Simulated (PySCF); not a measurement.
# SiBr₂Cl₂: NMR shifts in gas and solvents

Aim: compute the NMR shifts of SiBr₂Cl₂ (`Cl[Si](Cl)(Br)Br`), and see what a dielectric continuum does where one was used.

Programs: PySCF 2.14.0, with density-fitted response routines of our own. Each step states its level of theory. These are calculated values for one molecule, in the gas phase or a continuum, unless marked as measured. Atoms are numbered from 0 throughout.

**Experimental background.**

From Pure Appl. Chem., pac-2019-0202, supplement (literature 29Si shifts of SiX4): ²⁹Si shift of Si1 against TMS (phase not stated) -50.7 ppm.

The runs below are set against these values where they give the same quantity.

### Step 1. The starting structure

5 atoms, charge 0, multiplicity 1; geometry from: GFN2-xTB. The atoms were then displaced at random by about 0.01 Å, so the start is not that level's minimum.

Bonds of the start (Å): Cl0–Si1 1.99, Si1–Cl2 2.00, Si1–Br3 2.23, Si1–Br4 2.20.

### Step 2. Optimising the geometry at PBE0-D3(BJ)/def2-TZVP

Job settings and geometry (Å):

```
{"job": {"xc": "PBE0", "basis": "def2-TZVP", "d3": "d3bj", "grid": 2, "shake": 0.01, "kind": "geom"}, "charge": 0, "multiplicity": 1}
Cl     0.110080     1.966710    -0.523830
Si    -0.010400     0.067010     0.051440
Cl    -0.290960    -0.098550     2.029210
Br     1.848280    -0.996910    -0.564910
Br    -1.623430    -0.972230    -1.029790
```

Started as:

```bash
$ OMP_NUM_THREADS=1 python probes_run.py task.json out
```

The driver reads the jobs from task.json and runs them one after another.

Standard output:

```text
step   0  E = -6357.43921953  max force = 0.023262
step   1  E = -6357.43896233  max force = 0.016786
step   2  E = -6357.44084600  max force = 0.007861
step   3  E = -6357.44111220  max force = 0.000954
step   4  E = -6357.44111844  max force = 0.000424
optimisation converged
```

Wall time 3.3 min (1 thread of Arm Neoverse N1, shared host); peak memory 0.93 GiB.

Along the way: (the energy doesn't fall at every step)

```csv
step,energy from step 0 (eV),largest force component (eV/Å)
0,0.0000,1.1962
1,0.0070,0.8632
2,-0.0443,0.4042
3,-0.0515,0.0491
4,-0.0517,0.0218
```

Close pairs (by a distance rule), those that changed most:

```csv
bond,before (Å),after (Å),change (Å)
Si1–Br3,2.229,2.189,-0.039
Cl0–Si1,1.989,2.025,+0.037
Si1–Cl2,2.004,2.026,+0.022
Si1–Br4,2.202,2.190,-0.013
```

The next job starts from the end point, and lists it.

```csv
at the end point,value
point group (found at 0.08 Å tolerance),C2v
"rotational constants (GHz, main isotopes)","1.046, 0.724, 0.631"
dipole moment (D),0.12
```

### Step 3. Shielding tensors: PBE0/pcSseg-2

Job settings and geometry (Å):

```
{"job": {"kind": "nmr", "xc": "PBE0", "basis": "pcSseg-2"}, "charge": 0, "multiplicity": 1}
Cl    -0.272895     1.874422    -0.756729
Si    -0.012427     0.016235     0.005795
Cl    -1.170832    -0.192535     1.655141
Br     2.089749    -0.259512     0.551093
Br    -0.599872    -1.470497    -1.490762
```

With the program's defaults for keys left out, this is: GIAO PBE0/pcSseg-2 NMR shielding, non-relativistic, gas phase.

Standard output:

```text
coarse grid: 33712 points
cycle   1  E = -6357.4700842343  dE = -1.855e+00  |g| = 1.370e+00  |ddm| = 2.346e+00
cycle   2  E = -6357.4344793940  dE =  3.560e-02  |g| = 9.957e-01  |ddm| = 8.639e-01
cycle   3  E = -6357.5183104242  dE = -8.383e-02  |g| = 3.102e-01  |ddm| = 7.390e-01
cycle   4  E = -6357.5401310747  dE = -2.182e-02  |g| = 1.014e-01  |ddm| = 2.982e-01
cycle   5  E = -6357.5419754915  dE = -1.844e-03  |g| = 1.230e-02  |ddm| = 7.070e-02
cycle   6  E = -6357.5420044331  dE = -2.894e-05  |g| = 2.108e-03  |ddm| = 1.282e-02
cycle   7  E = -6357.5420056154  dE = -1.182e-06  |g| = 5.695e-04  |ddm| = 2.546e-03
final grid: 61568 points
cycle   8  E = -6357.5420204036  dE = -9.869e-08  |g| = 5.686e-04  |ddm| = 1.334e-03
cycle   9  E = -6357.5420203976  dE =  5.974e-09  |g| = 5.705e-04  |ddm| = 9.689e-04
cycle  10  E = -6357.5420204770  dE = -7.941e-08  |g| = 9.128e-05  |ddm| = 5.279e-04
cycle  11  E = -6357.5420204783  dE = -1.271e-09  |g| = 1.049e-05  |ddm| = 6.222e-05
cycle  12  E = -6357.5420204783  dE = -1.273e-11  |g| = 5.358e-06  |ddm| = 1.244e-05
converged SCF energy = -6357.5420204783

GIAO shielding tensors (ppm)
atom      isotropic    diamagn.    paramagn.     s11        s22        s33       span
  0 Cl     721.445    1146.907    -425.462    614.509    620.355    929.470    314.961
  1 Si     312.557     871.933    -559.375    304.039    312.379    321.254     17.214
  2 Cl     721.440    1146.906    -425.466    614.145    620.124    930.050    315.906
  3 Br    2182.191    3123.997    -941.806   1894.253   1908.343   2743.976    849.723
  4 Br    2181.290    3123.998    -942.708   1892.820   1906.967   2744.084    851.264
```

Run time: 65 s. Hardware: 1 thread of Arm Neoverse N1, shared host; peak memory 1.2 GiB.

The references, computed at this level on geometries of the same kind, shield at (ppm): ²⁹Si TMS 342.2, ³⁵Cl HCl 946, ⁷⁹Br HBr 2595. Their shielding less the atom's gives the shift. The references are single molecules in the gas phase. Atoms listed in one row are averaged.

```csv
atoms,environment,σ (ppm),δ (ppm),measured
"Cl0, Cl2",chlorine bonded to Si,721,224,–
Si1,"silicon bonded to 2 Br, 2 Cl",312.6,29.6,-50.7
"Br3, Br4",bromine bonded to Si,2182,413,–
```

Measured values: Pure Appl. Chem., pac-2019-0202, supplement (literature 29Si shifts of SiX4), against TMS.

Charges from the same density, by scheme (e):

```csv
atoms,Mulliken,IAO,Hirshfeld,ESP fit
"Cl0, Cl2",-0.21,-0.27,-0.09,0.03
Si1,0.93,0.94,0.30,-0.15
"Br3, Br4",-0.25,-0.20,-0.06,0.05
```

Mayer bond orders: Cl0–Si1 1.08, Si1–Cl2 1.08, Si1–Br3 1.05, Si1–Br4 1.05.

### Step 4. Nuclear shieldings: KT3/pcSseg-2

Job settings and geometry (Å):

```
{"job": {"kind": "nmr", "xc": "KT3", "basis": "pcSseg-2", "pop": false}, "charge": 0, "multiplicity": 1}
Cl    -0.272895     1.874422    -0.756729
Si    -0.012427     0.016235     0.005795
Cl    -1.170832    -0.192535     1.655141
Br     2.089749    -0.259512     0.551093
Br    -0.599872    -1.470497    -1.490762
```

Method: GIAO KT3/pcSseg-2 NMR shielding, non-relativistic, gas phase.

Standard output:

```text
coarse grid: 33712 points
cycle   1  E = -6385.2866809235  dE = -1.835e+00  |g| = 9.217e-01  |ddm| = 2.348e+00
cycle   2  E = -6385.2292530319  dE =  5.743e-02  |g| = 6.775e-01  |ddm| = 9.163e-01
cycle   3  E = -6385.2752560933  dE = -4.600e-02  |g| = 4.574e-01  |ddm| = 9.140e-01
cycle   4  E = -6385.3281856935  dE = -5.293e-02  |g| = 1.022e-01  |ddm| = 4.212e-01
cycle   5  E = -6385.3304091744  dE = -2.223e-03  |g| = 2.391e-02  |ddm| = 9.817e-02
cycle   6  E = -6385.3305747472  dE = -1.656e-04  |g| = 6.844e-03  |ddm| = 3.111e-02
cycle   7  E = -6385.3305839257  dE = -9.179e-06  |g| = 1.637e-03  |ddm| = 5.841e-03
final grid: 61568 points
cycle   8  E = -6385.3306508548  dE =  5.931e-07  |g| = 2.201e-03  |ddm| = 3.273e-03
cycle   9  E = -6385.3306472094  dE =  3.645e-06  |g| = 4.138e-03  |ddm| = 5.333e-03
cycle  10  E = -6385.3306519919  dE = -4.782e-06  |g| = 6.125e-04  |ddm| = 3.727e-03
cycle  11  E = -6385.3306520346  dE = -4.269e-08  |g| = 4.739e-05  |ddm| = 3.552e-04
cycle  12  E = -6385.3306520351  dE = -5.220e-10  |g| = 7.402e-06  |ddm| = 4.825e-05
converged SCF energy = -6385.3306520351

GIAO shielding tensors (ppm)
atom      isotropic    diamagn.    paramagn.     s11        s22        s33       span
  0 Cl     710.828    1148.999    -438.171    599.165    606.819    926.499    327.334
  1 Si     337.230     874.286    -537.056    328.217    337.041    346.432     18.215
  2 Cl     710.799    1148.998    -438.199    598.751    606.577    927.070    328.319
  3 Br    2136.991    3128.944    -991.953   1833.168   1851.428   2726.376    893.208
  4 Br    2136.055    3128.944    -992.890   1831.698   1849.983   2726.483    894.785
```

It took 61 s on 1 thread of Arm Neoverse N1, shared host; peak memory 0.98 GiB.

In short: δ Cl0 232, Si1 22.1, Br3 437 ppm (means over like atoms).

### Step 5. Shielding tensors: wB97X-D/pcSseg-2

Job settings and geometry (Å):

```
{"job": {"kind": "nmr", "xc": "wB97X-D", "basis": "pcSseg-2", "pop": false}, "charge": 0, "multiplicity": 1}
Cl    -0.272895     1.874422    -0.756729
Si    -0.012427     0.016235     0.005795
Cl    -1.170832    -0.192535     1.655141
Br     2.089749    -0.259512     0.551093
Br    -0.599872    -1.470497    -1.490762
```

Method: GIAO wB97X-D/pcSseg-2 NMR shielding, non-relativistic, gas phase.

Standard output:

```text
coarse grid: 33712 points
cycle   1  E = -6358.5645129257  dE = -1.821e+00  |g| = 1.386e+00  |ddm| = 2.281e+00
cycle   2  E = -6358.5668034829  dE = -2.291e-03  |g| = 9.552e-01  |ddm| = 9.792e-01
cycle   3  E = -6358.6661529062  dE = -9.935e-02  |g| = 1.841e-01  |ddm| = 6.100e-01
cycle   4  E = -6358.6731035583  dE = -6.951e-03  |g| = 5.316e-02  |ddm| = 1.533e-01
cycle   5  E = -6358.6735141095  dE = -4.106e-04  |g| = 5.432e-03  |ddm| = 3.202e-02
cycle   6  E = -6358.6735210315  dE = -6.922e-06  |g| = 1.466e-03  |ddm| = 7.121e-03
final grid: 61568 points
cycle   7  E = -6358.6733403277  dE = -2.314e-06  |g| = 2.404e-03  |ddm| = 4.827e-03
cycle   8  E = -6358.6733404566  dE = -1.289e-07  |g| = 2.237e-03  |ddm| = 1.961e-03
cycle   9  E = -6358.6733407948  dE = -3.382e-07  |g| = 1.555e-04  |ddm| = 8.769e-04
cycle  10  E = -6358.6733407979  dE = -3.096e-09  |g| = 3.614e-05  |ddm| = 1.179e-04
cycle  11  E = -6358.6733407984  dE = -5.020e-10  |g| = 2.149e-05  |ddm| = 6.474e-05
converged SCF energy = -6358.6733407984

GIAO shielding tensors (ppm)
atom      isotropic    diamagn.    paramagn.     s11        s22        s33       span
  0 Cl     732.417    1147.183    -414.766    626.656    631.181    939.415    312.760
  1 Si     309.384     871.970    -562.585    301.786    309.044    317.322     15.536
  2 Cl     732.465    1147.184    -414.719    626.386    631.039    939.970    313.584
  3 Br    2206.795    3124.326    -917.531   1922.051   1934.252   2764.083    842.032
  4 Br    2205.974    3124.327    -918.353   1920.712   1933.010   2764.201    843.490
```

Wall time 83 s (1 thread of Arm Neoverse N1, shared host); peak memory 1.3 GiB.

In short: δ Cl0 208, Si1 32.1, Br3 374 ppm (means over like atoms).

### Step 6. Shielding tensors: B97-2/pcSseg-2

Job settings and geometry (Å):

```
{"job": {"kind": "nmr", "xc": "B97-2", "basis": "pcSseg-2", "pop": false}, "charge": 0, "multiplicity": 1}
Cl    -0.272895     1.874422    -0.756729
Si    -0.012427     0.016235     0.005795
Cl    -1.170832    -0.192535     1.655141
Br     2.089749    -0.259512     0.551093
Br    -0.599872    -1.470497    -1.490762
```

Method: GIAO B97-2/pcSseg-2 NMR shielding, non-relativistic, gas phase.

Standard output:

```text
coarse grid: 33712 points
cycle   1  E = -6359.9347007682  dE = -1.858e+00  |g| = 1.217e+00  |ddm| = 2.342e+00
cycle   2  E = -6359.8914506036  dE =  4.325e-02  |g| = 8.683e-01  |ddm| = 8.795e-01
cycle   3  E = -6359.9666264348  dE = -7.518e-02  |g| = 3.466e-01  |ddm| = 7.824e-01
cycle   4  E = -6359.9957283602  dE = -2.910e-02  |g| = 9.493e-02  |ddm| = 3.204e-01
cycle   5  E = -6359.9971740415  dE = -1.446e-03  |g| = 1.294e-02  |ddm| = 6.329e-02
cycle   6  E = -6359.9972063503  dE = -3.231e-05  |g| = 2.347e-03  |ddm| = 1.381e-02
cycle   7  E = -6359.9972077727  dE = -1.422e-06  |g| = 4.511e-04  |ddm| = 2.596e-03
final grid: 61568 points
cycle   8  E = -6359.9972278013  dE = -1.135e-07  |g| = 3.990e-04  |ddm| = 1.226e-03
cycle   9  E = -6359.9972277975  dE =  3.867e-09  |g| = 4.121e-04  |ddm| = 6.919e-04
cycle  10  E = -6359.9972278431  dE = -4.564e-08  |g| = 7.081e-05  |ddm| = 3.837e-04
cycle  11  E = -6359.9972278439  dE = -8.158e-10  |g| = 1.190e-05  |ddm| = 5.299e-05
converged SCF energy = -6359.9972278439

GIAO shielding tensors (ppm)
atom      isotropic    diamagn.    paramagn.     s11        s22        s33       span
  0 Cl     730.169    1147.517    -417.348    623.491    629.704    937.312    313.821
  1 Si     320.905     872.156    -551.251    311.864    320.753    330.098     18.234
  2 Cl     730.158    1147.516    -417.358    623.124    629.476    937.874    314.750
  3 Br    2183.615    3125.344    -941.729   1891.699   1906.652   2752.495    860.796
  4 Br    2182.700    3125.345    -942.645   1890.251   1905.255   2752.594    862.343
```

Run time: 58 s. Hardware: 1 thread of Arm Neoverse N1, shared host; peak memory 1.2 GiB.

Key values: δ Cl0 211, Si1 27.6, Br3 392 ppm (means over like atoms).

### Step 7. NMR shieldings: WP04/pcSseg-2 in chloroform

Job settings and geometry (Å):

```
{"job": {"kind": "nmr", "xc": "WP04", "basis": "pcSseg-2", "pop": false, "solvent": "chloroform"}, "charge": 0, "multiplicity": 1}
Cl    -0.272895     1.874422    -0.756729
Si    -0.012427     0.016235     0.005795
Cl    -1.170832    -0.192535     1.655141
Br     2.089749    -0.259512     0.551093
Br    -0.599872    -1.470497    -1.490762
```

Method: GIAO WP04/pcSseg-2 NMR shielding, non-relativistic, IEF-PCM chloroform.

Standard output:

```text
coarse grid: 33712 points
cycle   1  E = -6395.4173746927  dE = -1.791e+00  |g| = 9.070e-01  |ddm| = 2.375e+00
cycle   2  E = -6395.3394579531  dE =  7.792e-02  |g| = 8.496e-01  |ddm| = 1.224e+00
cycle   3  E = -6395.4739920768  dE = -1.345e-01  |g| = 3.286e-01  |ddm| = 9.312e-01
cycle   4  E = -6395.4988305374  dE = -2.484e-02  |g| = 7.459e-02  |ddm| = 2.958e-01
cycle   5  E = -6395.5000840386  dE = -1.254e-03  |g| = 1.013e-02  |ddm| = 6.692e-02
cycle   6  E = -6395.5001090704  dE = -2.503e-05  |g| = 4.291e-03  |ddm| = 1.399e-02
cycle   7  E = -6395.5001122659  dE = -3.195e-06  |g| = 1.146e-03  |ddm| = 3.723e-03
final grid: 61568 points
cycle   8  E = -6395.5001345752  dE = -4.020e-08  |g| = 1.313e-03  |ddm| = 2.145e-03
cycle   9  E = -6395.5001341103  dE =  4.649e-07  |g| = 1.815e-03  |ddm| = 2.246e-03
cycle  10  E = -6395.5001348495  dE = -7.392e-07  |g| = 2.974e-04  |ddm| = 1.555e-03
cycle  11  E = -6395.5001348630  dE = -1.346e-08  |g| = 1.817e-05  |ddm| = 1.845e-04
cycle  12  E = -6395.5001348630  dE = -6.639e-11  |g| = 4.500e-06  |ddm| = 2.195e-05
converged SCF energy = -6395.5001348630

GIAO shielding tensors (ppm)
atom      isotropic    diamagn.    paramagn.     s11        s22        s33       span
  0 Cl     720.424    1151.266    -430.842    597.984    605.537    957.752    359.768
  1 Si     298.569     874.525    -575.956    285.449    298.427    311.833     26.384
  2 Cl     720.366    1151.266    -430.900    597.521    605.262    958.316    360.794
  3 Br    2126.191    3131.337   -1005.146   1788.654   1807.496   2782.422    993.768
  4 Br    2125.289    3131.339   -1006.050   1787.226   1806.043   2782.600    995.374
```

It took 61 s on 1 thread of Arm Neoverse N1, shared host; peak memory 1.2 GiB.

This run: δ Cl0 204, Si1 30.5, Br3 392 ppm (means over like atoms).

### Step 8. Shielding tensors: wB97X-D/pcSseg-2 in chloroform

Job settings and geometry (Å):

```
{"job": {"kind": "nmr", "xc": "wB97X-D", "basis": "pcSseg-2", "pop": false, "solvent": "chloroform"}, "charge": 0, "multiplicity": 1}
Cl    -0.272895     1.874422    -0.756729
Si    -0.012427     0.016235     0.005795
Cl    -1.170832    -0.192535     1.655141
Br     2.089749    -0.259512     0.551093
Br    -0.599872    -1.470497    -1.490762
```

Method: GIAO wB97X-D/pcSseg-2 NMR shielding, non-relativistic, IEF-PCM chloroform.

Standard output:

```text
coarse grid: 33712 points
cycle   1  E = -6358.5673109996  dE = -1.824e+00  |g| = 1.382e+00  |ddm| = 2.280e+00
cycle   2  E = -6358.5826765705  dE = -1.537e-02  |g| = 9.214e-01  |ddm| = 9.501e-01
cycle   3  E = -6358.6696434904  dE = -8.697e-02  |g| = 1.554e-01  |ddm| = 5.556e-01
cycle   4  E = -6358.6741702539  dE = -4.527e-03  |g| = 3.950e-02  |ddm| = 1.244e-01
cycle   5  E = -6358.6744044651  dE = -2.342e-04  |g| = 5.173e-03  |ddm| = 2.544e-02
cycle   6  E = -6358.6744112575  dE = -6.792e-06  |g| = 1.336e-03  |ddm| = 7.025e-03
final grid: 61568 points
cycle   7  E = -6358.6742298300  dE = -2.273e-06  |g| = 2.342e-03  |ddm| = 4.706e-03
cycle   8  E = -6358.6742299541  dE = -1.240e-07  |g| = 2.160e-03  |ddm| = 1.857e-03
cycle   9  E = -6358.6742302593  dE = -3.052e-07  |g| = 1.473e-04  |ddm| = 8.260e-04
cycle  10  E = -6358.6742302620  dE = -2.680e-09  |g| = 2.943e-05  |ddm| = 1.103e-04
cycle  11  E = -6358.6742302624  dE = -4.347e-10  |g| = 1.576e-05  |ddm| = 6.238e-05
converged SCF energy = -6358.6742302624

GIAO shielding tensors (ppm)
atom      isotropic    diamagn.    paramagn.     s11        s22        s33       span
  0 Cl     734.823    1147.200    -412.377    629.180    633.303    941.986    312.806
  1 Si     309.129     871.933    -562.804    300.948    308.747    317.692     16.744
  2 Cl     734.884    1147.200    -412.316    628.926    633.169    942.558    313.632
  3 Br    2206.336    3124.299    -917.963   1920.363   1932.046   2766.598    846.235
  4 Br    2205.598    3124.302    -918.704   1919.129   1930.886   2766.780    847.652
```

It took 83 s on 1 thread of Arm Neoverse N1, shared host; peak memory 1.2 GiB.

This run: δ Cl0 223, Si1 32.1, Br3 415 ppm (means over like atoms).

### Step 9. Comparing the runs: NMR shifts

Shifts (ppm), means over like atoms, with basis size and wall time:

```csv
run,Cl0,Si1,Br3,functions,time
PBE0/pcSseg-2,224,29.6,413,255,65 s
KT3/pcSseg-2,232,22.1,437,255,61 s
wB97X-D/pcSseg-2,208,32.1,374,255,83 s
B97-2/pcSseg-2,211,27.6,392,255,58 s
WP04/pcSseg-2 in chloroform,204,30.5,392,255,61 s
wB97X-D/pcSseg-2 in chloroform,223,32.1,415,255,83 s
measured,–,-50.7,–,–,–
```

Measured: Pure Appl. Chem., pac-2019-0202, supplement (literature 29Si shifts of SiX4).

### Step 10. Results

| quantity | value |
| --- | --- |
| point group | C2v |
| rotational constants (main isotopes) | 1.05, 0.72, 0.63 GHz |
| ³⁵Cl shifts against HCl (PBE0/pcSseg-2, means over atoms taken as alike) | 224 ppm |
| ²⁹Si shifts against TMS (PBE0/pcSseg-2) | 29.6 ppm |
| ⁷⁹Br shifts against HBr (PBE0/pcSseg-2, means over atoms taken as alike) | 413 ppm |
| measured, and computed on the same scale | Si1 δ -50.7, 29.6 ppm |
| range of the shift of Br3 (wB97X-D/pcSseg-2 runs) | 374 to 415 ppm |

In words: Over 4 steps the energy fell by 0.052 eV; of the close pairs, Si1–Br3 changed most, 2.229 to 2.189 Å. At PBE0/pcSseg-2: Shielding is most anisotropic at Br3, Br4 (span 850 ppm, paramagnetic term -942 ppm). The one measured ²⁹Si shift is missed by +80.3 ppm (computed less measured, unscaled). Vibration, temperature and solvent are missing from the calculation, so part of the miss against the measured shifts is not the functional's. Beside Br or I the missing spin-orbit coupling can be the larger part. At one level, wB97X-D/pcSseg-2: Across the 2 runs the shift of Br3 (with its like atoms) moves most, between 374 (wB97X-D/pcSseg-2) and 415 ppm (wB97X-D/pcSseg-2 in chloroform). Most of that comes from the computed reference, not from the atom's own shielding. Spin-orbit coupling is left out, which matters for shieldings and couplings at and beside the heavy atoms.
